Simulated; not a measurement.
# RbCaH3: a trial structure relaxed

Aim: relax a trial structure of RbCaH3 and see where it ends.

Computed with an electronic-structure code (DFT PBE, scalar-relativistic, plane waves, PAW, unless a step's input says otherwise).

## 1. The starting structure

Symmetry: P2, No. 3, monoclinic system. Conventional cell: a = 4.398 Å, b = 4.493 Å, c = 4.673 Å, α = 90.00°, β = 91.52°, γ = 90.00°. Rb (site symmetry 2) has 12 H at 3.13 to 3.35 Å as nearest neighbours. Ca (site symmetry 2) has 6 H at 2.15 to 2.34 Å as nearest neighbours. H (site symmetry 2) has 2 Ca at 2.34 Å and 4 Rb at 3.13 to 3.16 Å as nearest neighbours. H (site symmetry 2) has 2 Ca at 2.20 Å and 2 Rb at 3.13 Å as nearest neighbours. Around H (site symmetry 2) lie 2 Ca at 2.15 to 2.34 Å.

As a file:

```xyz
5
Lattice="4.3978 0.0000 0.0000 0.0000 4.4926 0.0000 -0.1239 0.0000 4.6716" Properties=species:S:1:pos:R:3 pbc="T T T"
Rb    0.0000    0.0093    0.0000
Ca    2.1370    2.2564    2.3358
H     2.1989    2.2732    0.0000
H    -0.0620    2.0973    2.3358
H     2.1370    0.1027    2.3358
```

The guess is a distorted database cell: RbCaH3 type (Pm-3m) distorted into a subgroup (P2, No. 3).

## 2. The guess as it stands, on a coarse mesh

input.yaml reads:

```yaml
crystal:
  lattice:
    - [4.39783097, 0.0, 0.0]
    - [0.0, 4.49264514, 0.0]
    - [-0.12391431, 0.0, 4.67159561]
  atoms:
    - { symbol: Rb, position: [0.0, 0.00207753, 0.0] }
    - { symbol: Ca, position: [0.5, 0.50225419, 0.5] }
    - { symbol: H, position: [0.5, 0.50598569, 0.0] }
    - { symbol: H, position: [0.0, 0.4668213, 0.5] }
    - { symbol: H, position: [0.5, 0.02286129, 0.5] }
basis:
  ecutwfc: 420
kpoints:
  mp_grid: { grid: [4, 4, 4] }
hamiltonian:
  xc: pbe
scf:
  occupations: { method: gaussian, width: 0.1 }
  lower_state_search: "off"
output:
  forces: true
  stress: true
  eigenvalues: true
```

Command:

```
$ dft run input.yaml --threads 1 --pin off --max-ram 2560MiB --backend cpu --events-out ev --progress --plain --runs-dir out
```

What it wrote, cut to the lines that bear on the results:

```text
[...]
SCF converged after 6 iterations
Free energy (F): -5133.691729 eV
[...]
E sigma→0 (E₀):  -5133.691729 eV
Fermi energy:    3.790499 eV
[...]
--- Forces (eV/Å), atoms counted from 1 ---
  atom   1  Rb     0.00000000     0.03978386    -0.00000000
  atom   2  Ca     0.00000000     0.29146496     0.00000000
  atom   3  H      0.00000000     0.02723707    -0.00000000
  atom   4  H      0.00000000     0.11167832    -0.00000000
  atom   5  H      0.00000000    -0.47019061    -0.00000000
[...]
--- Stress (GPa, compression-positive) ---
        1.489198      -0.000000       0.510506
       -0.000000       0.794534       0.000000
        0.510506       0.000000      -0.887924
  P = ⅓ Tr σ = 0.4653 GPa (4.653 kbar)
--- Band table (eV; the first three rows and the last of 30) ---
  k-point 0: bands = ["-36.3360", "-23.1375", "-17.3782", "-17.3506", "-17.3346", "-7.2137", "-7.1889", "-7.1711", "-0.5869", "1.7320", "1.7734", "8.2322", "8.3275", "8.4907", "9.3131"]
[...]
```

It took 6.7 s on 1 thread of Arm Neoverse V1, shared host; peak memory 0.41 GiB.

Read-out: pressure 0.5 GPa, largest force 0.47 eV/Å, gap on this mesh 3.20 eV. A cheap, loose relaxation comes first.

## 3. Coarse relaxation

Edit input.yaml of step 2 so:

```diff
@@ -24 +24,6 @@
   eigenvalues: true
+relax:
+  adjacent_minimum: "off"
+  f_tol: 0.04
+  max_steps: 70
+  cell: { stress_tol: 0.4 }
```

Command:

```
$ dft run input.yaml --threads 1 --pin off --max-ram 2560MiB --backend cpu --events-out ev --progress --plain --runs-dir out
```

What it wrote:

```text
Warning: RAYON_NUM_THREADS=1 ignored (pool sized by the plan → 1); use --threads N
Engine: dft, aarch64-unknown-linux-gnu
Pseudopotentials: kind: paw
Pseudopotential: Rb, paw, valence charge 9, recommended cutoff 420 eV (normal), Rb.paw
Pseudopotential: Ca, paw, valence charge 10, recommended cutoff 420 eV (normal), Ca.paw
Pseudopotential: H, paw, valence charge 1, recommended cutoff 420 eV (normal), H.paw
Functional definition: PBE
  parameter kappa = 0.804
  parameter beta = 0.06672455060314922
  exchange = pbe_x(kappa = kappa, mu = beta*pi^2/3)
  correlation = pbe_c(beta = beta)
Crystal: 5 atoms, lattice volume = 92.301 Å³
Basis set: ecut = 420 eV, 1807 PW (Γ), exchange–correlation on 60×64×64 points (8 copies of the dense FFT grid, shifted against one another)
Bands: 16, of which v1, the nominal top of the filled ones, is band 11 counted from 1 (10 counted from 0)
Symmetry: 2 space group operations
Space group: P2 (ITA 3), of the structure as read, at distance tolerance 4.5e-5 Å
k-points: 30 of 64 (time reversal used)
Non-local potential: Rb, projectors of the file, l = 0: 3, l = 1: 2, l = 2: 2
Non-local potential: Ca, projectors of the file, l = 0: 3, l = 1: 2, l = 2: 2
Non-local potential: H, projectors of the file, l = 0: 2, l = 1: 1
PAW form: soft (Blöchl's): semilocal exchange-correlation on the pseudo side does not see the compensation charge
PAW one-centre angular grid: Rb, 110 points (default); XC on 64 Gauss nodes
PAW one-centre angular grid: Ca, 110 points (default); XC on 64 Gauss nodes
PAW one-centre angular grid: H, 110 points (default); XC on 64 Gauss nodes
Initial density: superposition of atomic densities (neutral atoms: chi_scale 0, normalization atom), corrected by the library's trained network
Initial wavefunctions: pseudopotential atomic-orbital guess
Functional: x = pbe(κ = 0.804, μ = 0.2195149727645171), c = pbe(β = 0.06672455060314922)
SCF iter   1: F=—  HF=-5133.691078 eV  |F-HF|=—  |Δ(HF+E_count)|=         —  Δρ=9.28e-4  dr2=1.01e-3  ethr=1.77e-3  ⟨swp⟩=7.6  Hψ=3146  notcnv=0
preconditioner: auto → Resta (q_TF=auto, 2.148 Å⁻¹)  ε∞=2.6  [insulator: Δε(μ)=3.192 eV  Ē_g=10.619 eV  σ=0.100 eV  W_gap=1.00  n_scr=18 (ndim 8)  ℏωp=13.4 eV  f_vac=0.000  D(μ)=0.00/eV (n_scr^D=0)  ε∞_Penn≈2.6]
SCF iter   2: F=—  HF=-5133.691594 eV  |F-HF|=—  |Δ(HF+E_count)|=   5.17e-4  Δρ=4.92e-4  dr2=2.14e-4  ethr=4.61e-6  ⟨swp⟩=2.5  Hψ=1029  notcnv=0
SCF iter   3: F=—  HF=-5133.691709 eV  |F-HF|=—  |Δ(HF+E_count)|=   1.14e-4  Δρ=1.13e-4  dr2=1.19e-5  ethr=9.73e-7  ⟨swp⟩=2.0  Hψ=540  notcnv=0
SCF iter   4: F=—  HF=-5133.691728 eV  |F-HF|=—  |Δ(HF+E_count)|=   1.90e-5  Δρ=2.88e-5  dr2=1.06e-6  ethr=5.42e-8  ⟨swp⟩=2.3  Hψ=594  notcnv=0
iter 5 did not close the SCF: its close was put off for the readings that it lacked (scf_convergence_deferred on its scf_iter line)
SCF iter   5: F=-5133.691729 eV  HF=-5133.691729 eV  |F-HF|=1.24e-8  |Δ(HF+E_count)|=   9.11e-7  Δρ=8.18e-6  dr2=6.16e-8  ethr=4.80e-9  ⟨swp⟩=2.0  Hψ=719  notcnv=0
SCF iter   6: F=-5133.691729 eV  HF=-5133.691729 eV  |F-HF|=4.45e-9  |Δ(HF+E_count)|=   2.97e-8  Δρ=2.15e-6  dr2=4.77e-9  ethr=2.80e-10  ⟨swp⟩=7.2  Hψ=2713  notcnv=0
SCF 1 converged in 6 iterations: F = -5133.691729 eV  dr2 = 4.77e-9
relax step   1: F+E_penalty+E_count = -5133.69172863 eV  Δ(F+E_penalty+E_count) = +0.000e0 eV  max|allowed force component| = 4.702e-1 eV/Å  Δτ_max = 0.0000 Å  P = +0.465 GPa  Ω = 92.301 Å³  (6 SCF iters, dr2 threshold 1.00e-7 eV, accepted)
Crystal: 5 atoms, lattice volume = 93.546 Å³
Basis set: ecut = 420 eV, 1839 PW (Γ), exchange–correlation on 60×64×64 points (8 copies of the dense FFT grid, shifted against one another)
Initial density: handed on by an earlier stage of this run
Initial wavefunctions: those handed on with the density
iter 1 solved again at ethr=4.78e-4 eV; its pass at ethr=3.10e-3 eV (dr2=1.05e-1 eV) is discarded
SCF iter   1: F=—  HF=-5133.752639 eV  |F-HF|=—  |Δ(HF+E_count)|=         —  Δρ=9.64e-3  dr2=1.05e-1  ethr=4.78e-4  ⟨swp⟩=1.0  Hψ=3506  notcnv=0
preconditioner: auto → Resta (q_TF=auto, 2.144 Å⁻¹)  ε∞=2.6  [insulator: Δε(μ)=3.249 eV  Ē_g=10.654 eV  σ=0.100 eV  W_gap=1.00  n_scr=18 (ndim 8)  ℏωp=13.3 eV  f_vac=0.000  D(μ)=0.00/eV (n_scr^D=0)  ε∞_Penn≈2.6]
SCF iter   2: F=—  HF=-5133.730388 eV  |F-HF|=—  |Δ(HF+E_count)|=   2.23e-2  Δρ=4.91e-3  dr2=2.63e-2  ethr=4.78e-4  ⟨swp⟩=1.1  Hψ=484  notcnv=0
SCF iter   3: F=—  HF=-5133.723939 eV  |F-HF|=—  |Δ(HF+E_count)|=   6.45e-3  Δρ=4.77e-4  dr2=2.21e-4  ethr=1.20e-4  ⟨swp⟩=2.0  Hψ=562  notcnv=0
SCF iter   4: F=—  HF=-5133.723910 eV  |F-HF|=—  |Δ(HF+E_count)|=   2.86e-5  Δρ=1.56e-4  dr2=2.35e-5  ethr=1.00e-6  ⟨swp⟩=2.0  Hψ=768  notcnv=0
SCF iter   5: F=—  HF=-5133.723937 eV  |F-HF|=—  |Δ(HF+E_count)|=   2.67e-5  Δρ=3.08e-5  dr2=9.07e-7  ethr=1.07e-7  ⟨swp⟩=2.5  Hψ=732  notcnv=0
SCF iter   6: F=-5133.723938 eV  HF=-5133.723938 eV  |F-HF|=3.15e-8  |Δ(HF+E_count)|=   1.38e-6  Δρ=5.02e-6  dr2=2.66e-8  ethr=2.27e-9  ⟨swp⟩=7.1  Hψ=2606  notcnv=0
SCF 2 converged in 6 iterations: F = -5133.723938 eV  dr2 = 2.66e-8
relax step   2: F+E_penalty+E_count = -5133.72393799 eV  Δ(F+E_penalty+E_count) = -3.221e-2 eV  max|allowed force component| = 3.238e-1 eV/Å  Δτ_max = 0.1933 Å  P = +0.038 GPa  Ω = 93.546 Å³  energy of the carried Pulay correction = -4.540e-4 eV  (6 SCF iters, dr2 threshold 5.00e-7 eV, accepted)
Crystal: 5 atoms, lattice volume = 93.626 Å³
Basis set: ecut = 420 eV, 1843 PW (Γ), exchange–correlation on 60×64×64 points (8 copies of the dense FFT grid, shifted against one another)
iter 1 solved again at ethr=6.04e-5 eV; its pass at ethr=3.10e-3 eV (dr2=1.33e-2 eV) is discarded
SCF iter   1: F=—  HF=-5133.748346 eV  |F-HF|=—  |Δ(HF+E_count)|=         —  Δρ=3.62e-3  dr2=1.32e-2  ethr=6.04e-5  ⟨swp⟩=2.5  Hψ=3253  notcnv=0
preconditioner: auto → Resta (q_TF=auto, 2.143 Å⁻¹)  ε∞=2.6  [insulator: Δε(μ)=3.266 eV  Ē_g=10.638 eV  σ=0.100 eV  W_gap=1.00  n_scr=18 (ndim 8)  ℏωp=13.3 eV  f_vac=0.000  D(μ)=0.00/eV (n_scr^D=0)  ε∞_Penn≈2.6]
SCF iter   2: F=—  HF=-5133.745955 eV  |F-HF|=—  |Δ(HF+E_count)|=   2.39e-3  Δρ=1.85e-3  dr2=3.27e-3  ethr=6.01e-5  ⟨swp⟩=1.1  Hψ=483  notcnv=0
SCF iter   3: F=—  HF=-5133.745290 eV  |F-HF|=—  |Δ(HF+E_count)|=   6.65e-4  Δρ=2.43e-4  dr2=6.44e-5  ethr=1.49e-5  ⟨swp⟩=2.0  Hψ=563  notcnv=0
SCF iter   4: F=—  HF=-5133.745270 eV  |F-HF|=—  |Δ(HF+E_count)|=   2.03e-5  Δρ=6.38e-5  dr2=4.30e-6  ethr=2.93e-7  ⟨swp⟩=2.0  Hψ=774  notcnv=0
SCF iter   5: F=-5133.745276 eV  HF=-5133.745276 eV  |F-HF|=2.18e-7  |Δ(HF+E_count)|=   5.65e-6  Δρ=1.82e-5  dr2=2.17e-7  ethr=2.27e-9  ⟨swp⟩=7.2  Hψ=2669  notcnv=0
SCF 3 converged in 5 iterations: F = -5133.745276 eV  dr2 = 2.17e-7
relax step   3: F+E_penalty+E_count = -5133.74527574 eV  Δ(F+E_penalty+E_count) = -2.134e-2 eV  max|allowed force component| = 5.671e-2 eV/Å  Δτ_max = 0.0804 Å  P = -0.011 GPa  Ω = 93.626 Å³  energy of the carried Pulay correction = -4.832e-4 eV  (5 SCF iters, dr2 threshold 5.00e-7 eV, accepted)
Crystal: 5 atoms, lattice volume = 93.464 Å³
iter 1 solved again at ethr=1.18e-5 eV; its pass at ethr=3.10e-3 eV (dr2=2.60e-3 eV) is discarded
SCF iter   1: F=—  HF=-5133.749262 eV  |F-HF|=—  |Δ(HF+E_count)|=         —  Δρ=1.68e-3  dr2=2.61e-3  ethr=1.18e-5  ⟨swp⟩=2.2  Hψ=3367  notcnv=0
preconditioner: auto → Resta (q_TF=auto, 2.144 Å⁻¹)  ε∞=2.6  [insulator: Δε(μ)=3.267 eV  Ē_g=10.635 eV  σ=0.100 eV  W_gap=1.00  n_scr=18 (ndim 8)  ℏωp=13.3 eV  f_vac=0.000  D(μ)=0.00/eV (n_scr^D=0)  ε∞_Penn≈2.6]
SCF iter   2: F=—  HF=-5133.748867 eV  |F-HF|=—  |Δ(HF+E_count)|=   3.95e-4  Δρ=8.80e-4  dr2=7.86e-4  ethr=1.18e-5  ⟨swp⟩=1.0  Hψ=480  notcnv=0
SCF iter   3: F=—  HF=-5133.748722 eV  |F-HF|=—  |Δ(HF+E_count)|=   1.44e-4  Δρ=6.54e-5  dr2=4.66e-6  ethr=3.57e-6  ⟨swp⟩=2.0  Hψ=554  notcnv=0
SCF iter   4: F=—  HF=-5133.748700 eV  |F-HF|=—  |Δ(HF+E_count)|=   2.20e-5  Δρ=2.22e-5  dr2=3.96e-7  ethr=2.27e-9  ⟨swp⟩=7.3  Hψ=2732  notcnv=0
SCF iter   5: F=-5133.748701 eV  HF=-5133.748701 eV  |F-HF|=5.85e-9  |Δ(HF+E_count)|=   5.91e-7  Δρ=5.03e-6  dr2=2.05e-8  ethr=1.80e-9  ⟨swp⟩=2.1  Hψ=1673  notcnv=0
SCF 4 converged in 5 iterations: F = -5133.748701 eV  dr2 = 2.05e-8
relax step   4: F+E_penalty+E_count = -5133.74870089 eV  Δ(F+E_penalty+E_count) = -3.425e-3 eV  max|allowed force component| = 2.974e-3 eV/Å  Δτ_max = 0.0306 Å  P = +0.019 GPa  Ω = 93.464 Å³  energy of the carried Pulay correction = -4.244e-4 eV  (5 SCF iters, dr2 threshold 5.00e-7 eV, accepted)
Basis set: ecut = 420 eV, 1839 PW (Γ), exchange–correlation on 64×64×64 points (8 copies of the dense FFT grid, shifted against one another)
Initial wavefunctions: pseudopotential atomic-orbital guess (no wavefunctions were taken with the density)
iter 1 solved again at ethr=8.24e-8 eV; its pass at ethr=3.10e-3 eV (dr2=1.81e-5 eV) is discarded
SCF iter   1: F=—  HF=-5133.748867 eV  |F-HF|=—  |Δ(HF+E_count)|=         —  Δρ=1.54e-4  dr2=9.85e-7  ethr=8.24e-8  ⟨swp⟩=3.8  Hψ=4584  notcnv=0
preconditioner: auto → Resta (q_TF=auto, 2.144 Å⁻¹)  ε∞=2.6  [insulator: Δε(μ)=3.276 eV  Ē_g=10.638 eV  σ=0.100 eV  W_gap=1.00  n_scr=18 (ndim 8)  ℏωp=13.3 eV  f_vac=0.000  D(μ)=0.00/eV (n_scr^D=0)  ε∞_Penn≈2.6]
SCF iter   2: F=—  HF=-5133.749299 eV  |F-HF|=—  |Δ(HF+E_count)|=   4.32e-4  Δρ=7.82e-5  dr2=2.41e-7  ethr=4.48e-9  ⟨swp⟩=2.0  Hψ=810  notcnv=0
SCF iter   3: F=—  HF=-5133.749423 eV  |F-HF|=—  |Δ(HF+E_count)|=   1.24e-4  Δρ=3.45e-6  dr2=1.78e-9  ethr=1.45e-11  ⟨swp⟩=5.1  Hψ=2547  notcnv=0
SCF iter   4: F=-5133.749423 eV  HF=-5133.749423 eV  |F-HF|=2.22e-9  |Δ(HF+E_count)|=   1.21e-7  Δρ=5.72e-7  dr2=1.29e-10  ethr=8.07e-12  ⟨swp⟩=2.0  Hψ=1680  notcnv=0
SCF 5 converged in 4 iterations: F = -5133.749423 eV  dr2 = 1.29e-10
relax step   5: F+E_penalty+E_count = -5133.74942295 eV  Δ(F+E_penalty+E_count) = -7.221e-4 eV  max|allowed force component| = 2.979e-3 eV/Å  Δτ_max = 0.0000 Å  P = +0.024 GPa  Ω = 93.464 Å³  stress off target by 3.60e-2 GPa  SCF on the basis re-selected at this cell (its energy is not comparable with the rows above)  (4 SCF iters)
basis re-selected at this cell: Δ(F+E_penalty+E_count) = -7.221e-4 eV, ΔP = +0.005 GPa vs the last step (what re-selecting the basis moved, of the pressure what is left beyond the Pulay correction that the steps carried, after the strain that the cell walked since its last selection, with what the two solves' SCF thresholds leave and, on support functions, any second-order correction that the steps lacked; it is no measure of the basis error at this ecutwfc). The dense FFT grid was sized anew with the basis: this SCF ran on 32×32×32 points, the steps before it on 30×32×32, so part of this shift can come from that change (see relax.cell in the input reference). This SCF's stress stands 3.60e-2 GPa from its target on what of the cell is left free (relax.cell.stress_tol is 4.00e-1 GPa) and its largest allowed force component is 2.98e-3 eV/Å (relax.f_tol is 4.00e-2 eV/Å): within both
SCF converged after 4 iterations
Free energy (F): -5133.749423 eV
Harris-Foulkes:  -5133.749423 eV  (|F-HF|=2.22e-9)
Internal energy: -5133.749423 eV  (E = F + TS)
E sigma→0 (E₀):  -5133.749423 eV
Fermi energy:    3.670955 eV
--- Per-component energies (eV) ---
  E_band       = -259.946845
  E_kinetic    = 510.665912
  E_local      = -1415.788803  (includes V_loc(G=0)·N_el)
  E_nonlocal   = 240.622166
  E_hartree    = 425.682752
  E_xc         = -295.397446
  E_vxc        = -343.637428  (∫ρ·V_xc dr)
  E_paw        = -3477.686858  (= ΣΔE_a)
  E_vpaw       = -103.170835  (= ΣTr[D̂ρ^β])
  E_aug_tail   = -0.003408  (compensation charges beyond the density's cutoff)
  E_ewald      = -1121.843737
  E_smearing   = -0.000000  (= −TS)
  E_closure    = 0.000000  (closes the sum)
  Σ components = -5133.749423   (vs F -5133.749423, Δ=0.00e0)
--- Forces (eV/Å), atoms counted from 1 ---
  atom   1  Rb     0.00000000    -0.00188879    -0.00000000
  atom   2  Ca    -0.00000000     0.00017843     0.00000000
  atom   3  H      0.00000000    -0.00180295    -0.00000000
  atom   4  H     -0.00000000     0.00297921     0.00000000
  atom   5  H     -0.00000000     0.00053350     0.00000000
  max |Σ_I F_I| component: 5.97e-7 eV/Å
--- Stress (GPa, compression-positive) ---
        0.025735      -0.000000       0.011326
       -0.000000       0.022977      -0.000000
        0.011326      -0.000000       0.023435
  P = ⅓ Tr σ = 0.0240 GPa (0.240 kbar)
--- Band table (eV; the first three rows and the last of 30) ---
  k-point 0: bands = ["-36.4704", "-23.2375", "-17.4849", "-17.4847", "-17.4844", "-7.2924", "-7.2923", "-7.2922", "-0.6472", "1.6755", "1.6756", "8.2367", "8.2381", "8.2393", "9.5807", "9.5837"]
  k-point 1: bands = ["-36.4699", "-23.2347", "-17.4996", "-17.4839", "-17.4839", "-7.3915", "-7.2862", "-7.2861", "-0.1752", "1.6861", "1.7837", "7.9692", "7.9695", "8.2626", "8.3741", "8.6883"]
  k-point 2: bands = ["-36.4695", "-23.2318", "-17.5144", "-17.4831", "-17.4831", "-7.4861", "-7.2800", "-7.2800", "0.5784", "1.3718", "1.9013", "7.7552", "7.7556", "8.0142", "8.3170", "8.5320"]
  k-point 29: bands = ["-36.4676", "-23.2198", "-17.5124", "-17.5122", "-17.5120", "-7.4121", "-7.4121", "-7.4120", "1.8429", "1.8443", "1.8458", "6.5672", "6.5683", "6.5696", "7.9334", "8.5488"]
--- Relaxed structure (4 steps of the walk, 4 accepted, 1 SCFs on fresh bases) ---
  F+E_penalty+E_count = -5133.74942295 eV   max|allowed force component| = 2.979e-3 eV/Å   (the final SCF, on the basis selected at the relaxed cell)
  cell:  # Å, volume = 93.4641 Å³
    - [4.537538120304428, -2.0191510814606787e-17, 0.060622987053806976]
    - [-2.0626825712335327e-17, 4.5383060486297415, 4.229492381722839e-17]
    - [-0.06345396787511566, 4.4548530557987243e-17, 4.53784311291943]
  atoms:
    - { symbol: Rb, position: [5.571843222897643e-36, 0.0004268309200833219, 1.940976272077761e-34] }
    - { symbol: Ca, position: [0.5, 0.5000134247955176, 0.5] }
    - { symbol: H, position: [0.49999999999999994, 0.5007510843464937, -8.673617379884035e-19] }
    - { symbol: H, position: [0.0, 0.49883223768375995, 0.5] }
    - { symbol: H, position: [0.5, -2.357774585419192e-5, 0.5] }
```

It took 25 s on 1 thread of Arm Neoverse V1, shared host; peak memory 0.43 GiB.

The steps of the relaxation:

| step | E - E(step 1) (eV/cell) | largest force component (eV/Å) | pressure (GPa) | volume (Å³) |
| --- | --- | --- | --- | --- |
| 1 | 0.0000 | 0.4702 | 0.47 | 92.30 |
| 2 | -0.0322 | 0.3238 | 0.04 | 93.55 |
| 3 | -0.0535 | 0.0567 | -0.01 | 93.63 |
| 4 | -0.0570 | 0.0030 | 0.02 | 93.46 |
| 5 | -0.0577 | 0.0030 | 0.02 | 93.46 |

Step 1 is the start. Step 5 repeats the geometry before it on a plane-wave basis chosen anew for that cell, so its energy need not be comparable with the rows above.

|  | before | after | change |
| --- | --- | --- | --- |
| a (Å) | 4.398 | 4.538 | +3.2 % |
| b (Å) | 4.493 | 4.538 | +1.0 % |
| c (Å) | 4.673 | 4.538 | -2.9 % |
| β (°) | 91.52 | 90.04 | -1.6 % |
| volume (Å³/atom) | 18.46 | 18.69 | +1.3 % |
| shortest distance (Å) | 2.154 | 2.269 | +5.4 % |
| space group (0.01 Å) | P2 | P-4m2 | changed |

The run keeps the 2 symmetry operations of the start, so it could not have lowered the symmetry.

(Part 1 of 2 ends here.)
